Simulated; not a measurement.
**Molecular dynamics of Fe9Se16**

Input file:

```yaml
accuracy: low
crystal:
  lattice:
    - [-4.698, -5.667, 0.0]
    - [4.698, -5.667, 0.0]
    - [0.0, 0.0, 7.0176]
  atoms:
    - { symbol: Fe, position: [0.49843196, 0.4996406, 0.00195336] }
    - { symbol: Fe, position: [-0.00115533, 0.49733508, 0.24974971] }
    - { symbol: Se, position: [0.20744478, 0.42834005, 0.00563339] }
    - { symbol: Se, position: [0.78777912, 0.56975637, -0.00050933] }
    - { symbol: Se, position: [0.07838991, 0.78833843, 0.24978746] }
    - { symbol: Se, position: [0.91971109, 0.20806153, 0.24995875] }
    - { symbol: Fe, position: [0.49837581, 0.49961518, 0.49776266] }
    - { symbol: Fe, position: [-0.00610258, 0.50791301, 0.74969116] }
    - { symbol: Se, position: [0.2073695, 0.42826287, 0.49369661] }
    - { symbol: Se, position: [0.78769133, 0.56975531, 0.50030364] }
    - { symbol: Se, position: [0.07188323, 0.79412061, 0.7499169] }
    - { symbol: Se, position: [0.97622823, 0.21564633, 0.74992914] }
    - { symbol: Fe, position: [0.00747996, -0.00496664, 0.01116861] }
    - { symbol: Fe, position: [0.49788877, 0.0007987, 0.24980278] }
    - { symbol: Se, position: [0.71535068, 0.91778677, 0.01898179] }
    - { symbol: Se, position: [0.28627554, 0.07751966, 0.00348979] }
    - { symbol: Se, position: [0.57136014, 0.28986412, 0.24984201] }
    - { symbol: Se, position: [0.4194693, 0.7115851, 0.24982856] }
    - { symbol: Fe, position: [0.00748241, -0.00511119, 0.48857454] }
    - { symbol: Fe, position: [0.46537277, 0.00489208, 0.74973536] }
    - { symbol: Se, position: [0.71532276, 0.91763296, 0.48071055] }
    - { symbol: Se, position: [0.2862282, 0.07746757, 0.49594471] }
    - { symbol: Se, position: [0.55951668, 0.28958995, 0.74976724] }
    - { symbol: Se, position: [0.42444905, 0.70610828, 0.74990368] }
    - { symbol: Fe, position: [0.77869721, 0.03909937, 0.74982284] }
magnetization:
  spin_polarized: true
basis:
  ecutwfc: 420.0
kpoints:
  mp_grid: { grid: [1, 1, 1] }
hamiltonian:
  xc: pbe
  dispersion: d3bj
scf:
  occupations: { method: fermi_dirac, width: 0.05 }
  lower_state_search: "off"
md:
  timestep: 3
  n_steps: 300
  ensemble: nvt_nose_hoover
  temperature: 1500.0
  initial_velocities: maxwell_boltzmann
  seed: 347127
  nose_hoover: { tau: 200.0, chain_length: 5 }
```

Command:

```bash
$ dft run input.yaml --threads 4 --pin off --max-ram 10240MiB --backend cpu --events-out ev --progress --plain --runs-dir out
```

It starts from a relaxed structure.

Output, in part (step lines):

```
md step     0: t =     0.00 fs  T =  1500.0 K  F+E_penalty+E_count = -127842.79265445 eV  E_kin = 4.653360 eV  conserved = -127838.13929449 eV  (41 SCF iters)
[... lines left out ...]
```

The steps, from the saved trajectory:

```csv
time (fs),T (K),potential energy less start (eV),conserved less start (meV/atom)
0,1500,0.000,0.00
30,372,3.525,0.73
60,672,2.643,0.37
90,748,2.529,0.47
120,864,2.393,0.55
150,952,2.364,0.47
180,727,3.291,0.65
210,848,3.103,0.59
240,1002,2.810,0.50
270,1011,2.953,0.59
300,957,3.307,0.72
330,951,3.503,0.69
360,1032,3.448,0.67
390,1085,3.509,0.64
420,1173,3.451,0.62
450,1241,3.484,0.67
480,1077,4.193,0.75
510,1049,4.471,0.89
540,1413,3.549,0.64
570,1441,3.660,0.56
600,1122,4.823,0.84
630,1308,4.410,0.84
660,1346,4.489,0.75
690,1683,3.614,0.52
720,1474,4.423,0.71
750,1213,5.387,1.05
780,1368,5.056,0.95
810,1917,3.524,0.60
840,1199,5.901,1.12
870,1307,5.681,1.01
900,1891,4.030,0.76
```

The run went to its last step. The conserved energy stayed within 1.3 meV per atom of its start (net change 0.76 meV per atom), so the integration is sound. The mean temperature of the second half is 10 % below the set value. A run of 0.9 ps of so small a system gives no equilibrium averages. Limits of this set-up: coarse k mesh, a small cell, in which the defect meets its images, low accuracy level.

Mean squared displacements from the first frame to the last, about the centre of mass: Fe 0.04 Å², Se 0.03 Å².

Last frame:

```xyz
25
Lattice="-4.6980 -5.6670 0.0000 4.6980 -5.6670 0.0000 0.0000 0.0000 7.0176" Properties=species:S:1:pos:R:3
Fe 0.055 -5.746 0.075
Fe 2.483 -2.661 1.653
Se 0.958 -3.688 -0.104
Se -1.092 -7.661 -0.128
Se 3.433 -4.879 1.757
Se -3.246 -6.426 1.724
Fe -0.083 -5.599 3.522
Fe 2.430 -2.930 5.360
Se 1.162 -3.532 3.571
Se -1.051 -7.646 3.686
Se 3.351 -5.141 5.224
Se -3.389 -6.713 5.257
Fe -0.014 -0.092 0.167
Fe -2.285 -2.567 1.659
Se 0.849 -9.275 0.248
Se -0.908 -2.148 -0.119
Se -1.391 -4.773 1.823
Se 1.474 -6.372 1.670
Fe 0.105 -0.141 3.522
Fe -2.231 -2.670 5.131
Se 0.892 -9.216 3.399
Se -0.927 -2.117 3.326
Se -1.446 -4.759 5.319
Se 1.086 -6.493 5.258
Fe -3.600 -4.512 5.464
```

The run took 11 min on 4 threads of Intel(R) Xeon(R) 6975P-C (Granite Rapids), on a shared host, peak memory 0.85 GiB.
